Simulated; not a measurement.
# AlGaN2: random displacements, part 2 of 2

Aim: for AlGaN2, see what random moves of the atoms cost.

DFT r2SCAN, scalar-relativistic, plane waves, PAW. The steps go on from the part before.

## (9) Point rms move = 0.269 Å

Input file input.yaml:

```yaml
crystal:
  lattice:
    - [3.1408770487, 0.0, 0.0]
    - [0.0, 3.1408770487, 0.0]
    - [0.0, 0.0, 4.42383794]
  atoms:
    - { symbol: Al, position: [0.44501945, 0.5403794906, 0.4706622011] }
    - { symbol: Ga, position: [0.0501752155, -0.0509349863, -0.0397132719] }
    - { symbol: "N", position: [0.4338114528, 0.0215151174, 0.7698242105] }
    - { symbol: "N", position: [0.0709938818, 0.4890403782, 0.2992268603] }
basis:
  ecutwfc: 500
kpoints:
  mp_grid: { grid: [8, 8, 6] }
hamiltonian:
  xc: r2scan
scf:
  occupations: { method: gaussian, width: 0.05 }
output:
  forces: true
  stress: true
  eigenvalues: true
```

Started as:

```console
$ dft run input.yaml --threads 2 --pin off --max-ram 5120MiB --backend cpu --events-out ev --progress --plain --runs-dir out
```

The log of the run (excerpt; [...] marks lines left out):

```text
[...]
SCF converged after 8 iterations
Free energy (F): -5097.556875 eV
[...]
E sigma→0 (E₀):  -5097.556875 eV
Fermi energy:    9.800075 eV
[...]
--- Forces (eV/Å), atoms counted from 1 ---
  atom   1  Al    19.71844389     1.48070004    12.94784945
  atom   2  Ga   -14.94797458    -1.81984913    11.51300252
  atom   3  N     15.88427211     1.97333699   -11.01876092
  atom   4  N    -20.65481698    -1.63418859   -13.44211314
[...]
--- Stress (GPa, compression-positive) ---
      121.072356      23.545504       8.431911
       23.545477      -5.277314       0.585621
        8.431992       0.585665      54.864021
  P = ⅓ Tr σ = 56.8864 GPa (568.864 kbar)
--- Band table (eV; the first three rows and the last of 196) ---
  k-point 0: bands = ["-9.4639", "-7.1025", "-6.0387", "-5.9002", "-5.7694", "-5.6766", "-4.1574", "2.4792", "5.6011", "5.8634", "7.2403", "8.0658", "8.3806", "11.2196", "12.3750", "15.8247", "18.9125"]
[...]
```

It took 15 s on 2 threads of Arm Neoverse V2, shared host; peak memory 0.57 GiB.

## (10) Point rms move = 0.550 Å

Input file input.yaml:

```yaml
crystal:
  lattice:
    - [3.1332561186, 0.0340269964, -0.000598133]
    - [0.0340269964, 3.159926572, -0.0122512097]
    - [-0.0008424537, -0.017255488, 4.3558894749]
  atoms:
    - { symbol: Al, position: [0.4354645485, 0.4092382779, 0.4617852926] }
    - { symbol: Ga, position: [0.1969045421, -0.1468656953, 0.0470472985] }
    - { symbol: "N", position: [0.4202309729, 0.0854306589, 0.7062957886] }
    - { symbol: "N", position: [-0.0526000635, 0.6521967584, 0.2848716203] }
basis:
  ecutwfc: 500
kpoints:
  mp_grid: { grid: [8, 8, 6] }
hamiltonian:
  xc: r2scan
scf:
  occupations: { method: gaussian, width: 0.05 }
output:
  forces: true
  stress: true
  eigenvalues: true
  write_density: true
  write_potential: true
  elf: true
  volumetric_format: npy
```

Started as:

```console
$ dft run input.yaml --threads 2 --pin off --max-ram 5120MiB --backend cpu --events-out ev --progress --plain --runs-dir out
```

The log of the run (excerpt; [...] marks lines left out):

```text
Warning: RAYON_NUM_THREADS=2 ignored (pool sized by the plan → 2); use --threads N
[...]
Pseudopotentials: kind: paw
Pseudopotential: Al, paw, valence charge 3, recommended cutoff 500 eV (meta_gga), Al.paw
Pseudopotential: Ga, paw, valence charge 13, recommended cutoff 500 eV (meta_gga), Ga.paw
Pseudopotential: N, paw, valence charge 5, recommended cutoff 500 eV (meta_gga), N.paw
Functional definition: r2SCAN
[...]
Crystal: 4 atoms, lattice volume = 43.121 Å³
Basis set: ecut = 500 eV, 1073 PW (Γ), exchange–correlation on 96×96×128 points (64 copies of the dense FFT grid, shifted against one another)
Bands: 17, of which v1, the nominal top of the filled ones, is band 13 counted from 1 (12 counted from 0)
Symmetry: 1 space group operations
Space group: P1 (ITA 1), of the structure as read, at distance tolerance 3.5e-5 Å
k-points: 196 of 384 (time reversal used)
[...]
SCF converged after 8 iterations
Free energy (F): -5096.117998 eV
[...]
E sigma→0 (E₀):  -5096.117998 eV
Entropy (-TS):   -0.000001 eV (-0.000 meV/atom)
Fermi energy:    9.323273 eV
[...]
--- Forces (eV/Å), atoms counted from 1 ---
  atom   1  Al     2.11005335    10.34492490    -5.27533990
  atom   2  Ga     8.54841116     9.17430899   -17.47041539
  atom   3  N     -0.48232685    -9.64655836    10.82354192
  atom   4  N    -10.17615731    -9.87267796    11.92227125
[...]
--- Stress (GPa, compression-positive) ---
       29.133172      23.330318     -26.924653
       23.330054      61.229037     -60.415687
      -26.924374     -60.415780     101.293969
  P = ⅓ Tr σ = 63.8854 GPa (638.854 kbar)
--- Band table (eV; the first three rows and the last of 196) ---
  k-point 0: bands = ["-10.4055", "-6.8252", "-6.7188", "-6.4921", "-6.4309", "-6.0175", "-5.1289", "2.4192", "5.2891", "6.1023", "6.7280", "8.6849", "8.9991", "9.4319", "13.1021", "14.0654", "20.2469"]
[...]
```

Wall time 17 s (2 threads of Arm Neoverse V2, shared host); peak memory 0.56 GiB.

Density in a lattice plane of the grid's cell (edges 3.16 and 4.36 Å, at 0.420 of the third edge), which holds Al and N.

Values in e/Å³, 12 rows by 8 columns:
```
0.73 0.60 0.33 0.15 0.11 0.17 0.39 0.64
1.64 1.75 0.87 0.30 0.13 0.14 0.31 0.78
3.03 3.32 1.95 0.55 0.19 0.15 0.34 1.15
3.19 3.95 2.32 0.64 0.21 0.16 0.33 1.14
1.70 2.30 1.23 0.30 0.11 0.15 0.27 0.66
0.54 0.70 0.30 0.07 0.06 0.12 0.19 0.30
0.22 0.25 0.11 0.06 0.09 0.14 0.16 0.16
0.14 0.15 0.11 0.10 0.15 0.21 0.19 0.15
0.18 0.14 0.13 0.15 0.21 0.25 0.26 0.23
0.32 0.17 0.12 0.13 0.18 0.27 0.43 0.52
0.52 0.22 0.13 0.10 0.14 0.29 0.76 1.10
0.57 0.31 0.16 0.10 0.11 0.26 0.71 1.03
```
Columns run along the first of these edges and rows up along the second, over one cell in 8 and 12 even steps from the bottom left corner. Atoms in the plane (fractional): Al at (0.41, 0.46), N at (0.09, 0.71).

ELF in the same plane.

Values, 12 rows by 8 columns:
```
0.59 0.68 0.57 0.28 0.09 0.14 0.21 0.35
0.77 0.70 0.75 0.59 0.16 0.15 0.42 0.71
0.47 0.25 0.81 0.78 0.30 0.18 0.61 0.81
0.48 0.33 0.85 0.79 0.26 0.22 0.67 0.82
0.80 0.82 0.77 0.26 0.03 0.21 0.59 0.79
0.75 0.80 0.21 0.03 0.01 0.06 0.27 0.52
0.36 0.42 0.02 0.02 0.02 0.05 0.13 0.17
0.17 0.21 0.09 0.03 0.06 0.18 0.17 0.14
0.21 0.26 0.24 0.20 0.25 0.26 0.21 0.19
0.23 0.27 0.24 0.21 0.25 0.22 0.21 0.22
0.23 0.26 0.22 0.13 0.17 0.19 0.21 0.19
0.26 0.37 0.32 0.12 0.11 0.17 0.20 0.18
```
Columns run along the first of these edges and rows up along the second, over one cell in 8 and 12 even steps from the bottom left corner. Atoms in the plane (fractional): Al at (0.41, 0.46), N at (0.09, 0.71).

Both are smooth fields of the valence electrons: close to the nuclei they are not physical.

Outside the cores ELF peaks at 0.89 beside N, off the lines to its neighbours, 0.7 Å from N; 0.88 on the N–Al line, 0.8 Å from N; 0.83 in the shell around N, 0.7 Å from N.

## (11) At rms move = 0.054 Å

Input file input.yaml:

```yaml
crystal:
  lattice:
    - [3.1408770487, 0.0, 0.0]
    - [0.0, 3.1408770487, 0.0]
    - [0.0, 0.0, 4.42383794]
  atoms:
    - { symbol: Al, position: [0.5069270442, 0.4934928374, 0.4969535904] }
    - { symbol: Ga, position: [-0.0103256971, 0.0105524417, -0.0074757801] }
    - { symbol: "N", position: [0.5113224323, 0.0069558668, 0.7517822641] }
    - { symbol: "N", position: [-0.0079237795, 0.4889988542, 0.2587399256] }
basis:
  ecutwfc: 500
kpoints:
  mp_grid: { grid: [8, 8, 6] }
hamiltonian:
  xc: r2scan
scf:
  occupations: { method: gaussian, width: 0.05 }
output:
  forces: true
  stress: true
  eigenvalues: true
  write_density: true
  write_potential: true
  elf: true
  volumetric_format: npy
```

Started as:

```console
$ dft run input.yaml --threads 2 --pin off --max-ram 5120MiB --backend cpu --events-out ev --progress --plain --runs-dir out
```

The log of the run (excerpt; [...] marks lines left out):

```text
Warning: RAYON_NUM_THREADS=2 ignored (pool sized by the plan → 2); use --threads N
[...]
Pseudopotentials: kind: paw
Pseudopotential: Al, paw, valence charge 3, recommended cutoff 500 eV (meta_gga), Al.paw
Pseudopotential: Ga, paw, valence charge 13, recommended cutoff 500 eV (meta_gga), Ga.paw
Pseudopotential: N, paw, valence charge 5, recommended cutoff 500 eV (meta_gga), N.paw
Functional definition: r2SCAN
[...]
Crystal: 4 atoms, lattice volume = 43.642 Å³
Basis set: ecut = 500 eV, 1093 PW (Γ), exchange–correlation on 96×96×144 points (64 copies of the dense FFT grid, shifted against one another)
Bands: 17, of which v1, the nominal top of the filled ones, is band 13 counted from 1 (12 counted from 0)
Symmetry: 1 space group operations
Space group: P1 (ITA 1), of the structure as read, at distance tolerance 3.5e-5 Å
k-points: 196 of 384 (time reversal used)
[...]
SCF iter   8: F=-5104.654336 eV  HF=-5104.654336 eV  |F-HF|=1.06e-8  |Δ(HF+E_count)|=   1.13e-7  Δρ=7.26e-6  dr2=2.06e-8  dr2_τ=4.09e-10  ethr=3.85e-10  ⟨swp⟩=6.0  Hψ=20322  notcnv=0
[...]
SCF converged after 8 iterations
Free energy (F): -5104.654336 eV
[...]
E sigma→0 (E₀):  -5104.654336 eV
Fermi energy:    9.912146 eV
[...]
--- Forces (eV/Å), atoms counted from 1 ---
  atom   1  Al    -0.64255056     0.42853204     0.31925494
  atom   2  Ga     1.13056404    -0.70540810     1.02839520
  atom   3  N     -1.24250368    -0.52590029    -1.61352887
  atom   4  N      0.75450167     0.80276804     0.26585614
[...]
--- Stress (GPa, compression-positive) ---
        4.166167       0.013607       1.561206
        0.013602      -2.366173       0.840074
        1.561237       0.840060       1.633467
  P = ⅓ Tr σ = 1.1445 GPa (11.445 kbar)
--- Band table (eV; the first three rows and the last of 196) ---
  k-point 0: bands = ["-8.1888", "-6.6433", "-5.2196", "-5.1748", "-5.1262", "-4.9494", "-4.0047", "2.5854", "5.7102", "5.8266", "8.0116", "8.1018", "8.2855", "11.5388", "12.1443", "16.4928", "20.2061"]
[...]
```

It took 17 s on 2 threads of Arm Neoverse V2, shared host; peak memory 0.57 GiB.

Density in a lattice plane of the grid's cell (edges 3.14 and 4.42 Å, at 0.007 of the third edge), which holds Ga and N.

Ten even steps from ' ' (0.04 e/Å³) to '@' (49.58 e/Å³):
```
**==..                          ::++
::..                              ..
                                    
                                    
                                    
                                    
                                    
                                    
                                    
                                    
                                    
                                    
                                    
                                    
                                    
                                    
                                    
..                                ..
++--..                          ..==
@@**::                        ..--##
```
Columns run along the first of these edges and rows up along the second, over one cell in 18 and 20 even steps from the bottom left corner. Atoms in the plane (fractional): Ga at (0.99, 0.99), N at (0.51, 0.75).

ELF in the same plane.

Ten even steps from ' ' (0.02) to '@' (0.82):
```
      ..::--++##%%%%%%##++--::      
    ....--++%%@@@@@@@@@@%%++--..    
....::--++%%@@@@%%##%%@@@@%%++--::..
::::::==##@@@@%%++::==##@@@@##==::::
....::++##@@@@**::  ..++%%@@%%**--::
....::++##%%@@##++--==**%%@@%%**--..
    ::==**%%@@@@@@%%%%@@@@%%##++::..
    ..::++##%%@@@@@@@@@@%%##++--..  
      ..--++##%%@@@@@@%%##++--..    
        ..::==**######**++--..      
          ..::--==++==--::..        
              ....::....            
                                    
......                          ....
..........                ..........
............            ............
....::::::....        ......::::::..
    ..::::::..............::::....  
      ..::::::::------::::::::..    
::    ....::--++******==--::..      
```
Columns run along the first of these edges and rows up along the second, over one cell in 18 and 20 even steps from the bottom left corner. Atoms in the plane (fractional): Ga at (0.99, 0.99), N at (0.51, 0.75).

Both are smooth fields of the valence electrons: close to the nuclei they are not physical.

Maxima of ELF outside the ion cores: 0.89 on the N–Al line, 0.7 Å from N; 0.84 in the shell around N, 0.7 Å from N.

## (12) All points together

Collected from the runs (energy zero: the undisturbed cell):

| rms move (Å) | ΔE (meV/atom) | largest force (eV/Å) | shortest distance (Å) | pressure (GPa) | gap on the mesh (eV) |
| --- | --- | --- | --- | --- | --- |
| 0.000 | 0.0 | 0.09 | 1.89 | -0.4 | 3.35 |
| 0.054 | 38.3 | 2.10 | 1.84 | 1.1 | 3.25 |
| 0.064 | 146.5 | 2.52 | 1.78 | -2.9 | 2.51 |
| 0.106 | 183.9 | 5.32 | 1.70 | 5.4 | 2.89 |
| 0.127 | 178.0 | 4.48 | 1.76 | 3.5 | 2.51 |
| 0.136 | 170.4 | 3.78 | 1.81 | 4.5 | 2.92 |
| 0.269 | 1812.7 | 24.70 | 1.41 | 56.9 | 2.84 |
| 0.327 | 1412.0 | 18.40 | 1.50 | 48.3 | 2.57 |
| 0.550 | 2172.4 | 21.50 | 1.46 | 63.9 | 0.22 |

## (13) What came out

This closing draws on all 2 parts.

| quantity | value |
| --- | --- |
| costliest cell | 2172.4 meV/atom at an rms move of 0.550 Å |

What this shows: The cost runs from 38.3 to 2172.4 meV/atom. Energy over the square of the rms move lies between 7.2 and 35.7 eV/Å² per atom; a harmonic solid under isotropic random moves would keep it roughly constant, while strain and close contacts change it. The gap on the mesh stays between 0.22 and 3.35 eV. Where forces pass 15 eV/Å atoms stand far too close, the PAW spheres overlap strongly and those numbers are rough.
